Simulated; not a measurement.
# GeH₃ (doublet): one geometry, many settings at scale of all distances = 1.516

What do other methods and options give for GeH₃ (doublet) at this geometry, and how long do they take?

Method: the settings change from run to run; program: unnamed code, Gaussian basis.

20 further runs of the same task are left out: 2 for a known fault of the program, 12 that didn't finish, 6 set aside as unsound or not needed.

## (1) The system

The geometry derives from a PBE0/def2-TZVP stationary point (not a proven minimum). All distances are scaled together. No spin-orbit coupling is included. The filled d shell of Ge may be among the frozen orbitals whatever the setting's name suggests; the logs give the count.

4 atoms, charge 0, spin multiplicity 2.

Atoms are counted from 1 here; the program's logs count them from 0.

No contacts short enough for the rule that draws bonds.

## (2) HF/cc-pVDZ

Contents of in.yaml:

```yaml
crystal:
  periodic: [false, false, false]
  atoms:
    - {symbol: Ge, position_ang: [0.000051, -0.000004, -0.028394]}
    - {symbol: H, position_ang: [2.220949, 0.025603, 0.686101]}
    - {symbol: H, position_ang: [-1.134400, 1.911817, 0.679779]}
    - {symbol: H, position_ang: [-1.090232, -1.937113, 0.680437]}
basis:
  gaussian: {orbitals: cc-pVDZ}
magnetization: {spin_polarized: false, initial_magnetization: 1}
hamiltonian: {xc: hf}
output: {forces: true, orbitals: {seedname: orbitals}}
```

On the command line:

```sh
$ dft run in.yaml --threads 1 --pin off --events-out ev --progress --plain --max-ram 2393MiB
```

What it wrote:

```text
Functional definition: HF
  name "HF"
  cite "Fock, Z. Phys. 61, 126 (1930) doi:10.1007/BF01340294"
  parent pbe
  exchange = exact_x
  correlation = 0
455 factors; integrals over basis functions are off by at most 1.4e-3 eV
mean field evaluation 1: about -56511.9276 eV, gradient 8.9e0 eV
mean field evaluation 2: about -56511.9280 eV, gradient 8.9e0 eV
mean field evaluation 4: about -56512.5161 eV, gradient 9.0e-1 eV
mean field evaluation 8: about -56512.5469 eV, gradient 9.6e-3 eV
mean field evaluation 16: about -56512.4214 eV, gradient 1.3e0 eV
mean field evaluation 32: about -56510.6503 eV, gradient 2.2e0 eV
mean field evaluation 64: about -56512.2353 eV, gradient 2.8e0 eV
mean field -56512.70787208 eV, -2076.8037086097 hartree, gradient 5.4e-5 eV, S^2 0.750000; 2 other end points of the search recorded, 0 dependent functions left out
the calculation of the forces begins
reference -56512.70787208 eV, -2076.8037086097 hartree; 18, 17 occupied and 24, 25 virtual orbitals, 455 factors
WARN: the results are in doubt because the forces break the atoms' symmetry
Total energy: -56512.70787208 eV, -2076.8037086097 hartree
Atom 0 at     0.000051    -0.000004    -0.028394 Å, force     1.173288     2.091361     1.259614 eV/Å
Atom 1 at     2.220949     0.025603     0.686101 Å, force    -2.835689     0.198362    -0.680062 eV/Å
Atom 2 at    -1.134400     1.911817     0.679779 Å, force     1.645224    -2.320589    -0.671619 eV/Å
Atom 3 at    -1.090232    -1.937113     0.680437 Å, force     0.017178     0.030866     0.092066 eV/Å
Dipole moment:    -0.226862    -0.404462    -0.268989 e Å
In doubt: the forces break the atoms' symmetry
```

Wall time 0.84 s (1 thread of Arm Neoverse V1, shared host).

Mind the lines of doubt at the end of the log.

## (3) CASSCF(5,3)/6-31G

Changes to in.yaml since step 2:

```diff
@@ -8,5 +8,4 @@
 basis:
-  gaussian: {orbitals: cc-pVDZ}
+  gaussian: {orbitals: 6-31G}
 magnetization: {spin_polarized: false, initial_magnetization: 1}
-hamiltonian: {xc: hf}
-output: {forces: true, orbitals: {seedname: orbitals}}
+correlation: {active_space: {window: {electrons: 5, orbitals: 3}}}
```

Launched as before.

What it wrote:

```text
Functional definition: HF
  name "HF"
  cite "Fock, Z. Phys. 61, 126 (1930) doi:10.1007/BF01340294"
  parent pbe
  exchange = exact_x
  correlation = 0
355 factors; integrals over basis functions are off by at most 5.4e-4 eV
mean field evaluation 1: about -56503.6370 eV, gradient 7.2e0 eV
mean field evaluation 2: about -56503.6542 eV, gradient 7.3e0 eV
mean field evaluation 4: about -56504.0711 eV, gradient 1.0e0 eV
mean field evaluation 8: about -56504.0921 eV, gradient 2.0e-1 eV
mean field evaluation 16: about -56503.4873 eV, gradient 5.4e0 eV
mean field evaluation 32: about -56504.2992 eV, gradient 1.1e-3 eV
mean field -56504.29915161 eV, -2076.4946938321 hartree, gradient 3.4e-6 eV, S^2 0.750000; 4 other end points of the search recorded, 0 dependent functions left out
reference -56504.29915161 eV, -2076.4946938321 hartree; 18, 17 occupied and 17, 18 virtual orbitals, 355 factors
state -56504.29915161 eV, -2076.4946938321 hartree
Total energy: -56504.29915161 eV, -2076.4946938321 hartree
```

Run time: 3.8 s. Hardware: 1 thread of Arm Neoverse V1, shared host.

From the report: 3 determinants; active occupations 2.00, 2.00, 1.00. With so small a space the active step adds no correlation: the energy is the mean field's.

## (4) CCSDT/6-31G

Changes to in.yaml since step 3:

```diff
@@ -10,2 +10,4 @@
 magnetization: {spin_polarized: false, initial_magnetization: 1}
-correlation: {active_space: {window: {electrons: 5, orbitals: 3}}}
+hamiltonian: {xc: {name: B3LYP}}
+correlation: {method: ccsdt, electrons: outside_noble_gas}
+scf: {omitted_lower_state_checks: [cluster_reference]}
```

Launched as before.

What it wrote, cut to the lines that bear on the results:

```text
Functional definition: B3LYP
  name "B3LYP"
  cite "Stephens, Devlin, Chabalowski & Frisch, J. Phys. Chem. 98, 11623 (1994) doi:10.1021/j100096a001"
  cite "Becke, Phys. Rev. A 38, 3098 (1988) doi:10.1103/PhysRevA.38.3098"
  cite "Lee, Yang & Parr, Phys. Rev. B 37, 785 (1988) doi:10.1103/PhysRevB.37.785"
  cite "Vosko, Wilk & Nusair, Can. J. Phys. 58, 1200 (1980) doi:10.1139/p80-159"
[...]
565 factors; integrals over basis functions are off by at most 8.4e-8 eV
[...]
mean field -56552.41282971 eV, -2078.2628388896 hartree, gradient 3.4e-6 eV, S^2 0.750000; 2 other end points of the search recorded, 0 dependent functions left out
14 core orbitals not correlated: weight in the atoms' cores, before any rotation towards them, 1.000 or more for the frozen orbitals, at most 0.000 for the correlated occupied ones
reference -56503.67402178 eV, -2076.4717207346 hartree; 4, 3 occupied and 17, 18 virtual orbitals, 565 factors
second order -2.41625274 eV of doubles, -0.40398002 eV of singles
cycle   1  -3.44350289 eV  change   -6.3e-1 eV  update   1.2e-1
[...]
cycle  18  -4.17496014 eV  change   -3.5e-7 eV  update   8.5e-7
Total energy: -56507.84898192 eV, -2076.6251476898 hartree
Checks for a lower state left out: cluster_reference
```

Run time: 2.8 s. Hardware: 1 thread of Arm Neoverse V1, shared host.

From the report: correlation -4.1750 eV; T1 0.041; largest double amplitude 0.14. The orbitals are Kohn-Sham ones, so correlation energy and T1 don't compare with those on Hartree-Fock orbitals.

## (5) CCSD(T) on ROHF/def2-mTZVP

Changes to in.yaml since step 4:

```diff
@@ -8,6 +8,5 @@
 basis:
-  gaussian: {orbitals: 6-31G}
+  gaussian: {orbitals: def2-mTZVP, fitting: {mean_field: def2-universal-jkfit}}
 magnetization: {spin_polarized: false, initial_magnetization: 1}
-hamiltonian: {xc: {name: B3LYP}}
-correlation: {method: ccsdt, electrons: outside_noble_gas}
-scf: {omitted_lower_state_checks: [cluster_reference]}
+correlation: {method: ccsd_t, electrons: all}
+scf: {lower_state_search: off}
```

The command is unchanged.

What it wrote, cut to the lines that bear on the results:

```text
Functional definition: HF
  name "HF"
  cite "Fock, Z. Phys. 61, 126 (1930) doi:10.1007/BF01340294"
  parent pbe
[...]
320 factors; integrals over basis functions are off by at most 1.1e0 eV
[...]
mean field -56513.24154911 eV, -2076.8233208788 hartree, gradient 4.2e-6 eV, S^2 0.750000; 0 other end points of the search recorded, 0 dependent functions left out
reference -56513.24154911 eV, -2076.8233208788 hartree; 18, 17 occupied and 27, 28 virtual orbitals, 320 factors
second order -9.72540162 eV of doubles, -0.10574899 eV of singles
cycle   1  -9.60891466 eV  change    2.3e-1 eV  update   1.4e-1
[...]
cycle  14  -10.54237100 eV  change    2.1e-5 eV  update   5.0e-6
perturbative correction -0.44233196 eV, -0.0162553996 hartree
Total energy: -56524.22625207 eV, -2077.2270012668 hartree
Checks for a lower state left out: stability, starts, cluster_reference, orbital_swaps, neighbouring_geometries, increment
```

Wall time 3.6 s (1 thread of Arm Neoverse V1, shared host).

From the report: correlation -10.9847 eV; T1 0.024; largest double amplitude 0.11.

## (6) All runs side by side

Where basis and cores are those of an earlier FCI/6-31G run (-56507.9332 eV), and the state is the same kind, the miss against it is given. † marks a result that the program doubts.

```
                          level         correlated  functions  energy (eV)  from FCI (meV)    time
                   HF/cc-pVDZ †                            42  -56512.7079                  0.84 s
              CASSCF(5,3)/6-31G                            35  -56504.2992          3634.0   3.8 s
CCSDT/6-31G (on B3LYP orbitals)  outside noble gas         35  -56507.8490            84.2   2.8 s
     CCSD(T) on ROHF/def2-mTZVP                all         45  -56524.2263                   3.6 s
```

## (7) Results

| quantity | value |
| --- | --- |
| runs | 4 |
| quickest | HF/cc-pVDZ †, 0.84 s |
| slowest | CASSCF(5,3)/6-31G, 3.8 s |

In words: Total energies in different bases, with other cores or another treatment of relativity can't be set against each other. CASSCF(5,3)/6-31G took 4 times as long as HF/cc-pVDZ †; the jobs differ in more than the method. Hartree-Fock, CASSCF and CASCI lack dynamic correlation by design. Cores frozen from Kohn-Sham orbitals shift the total energy.
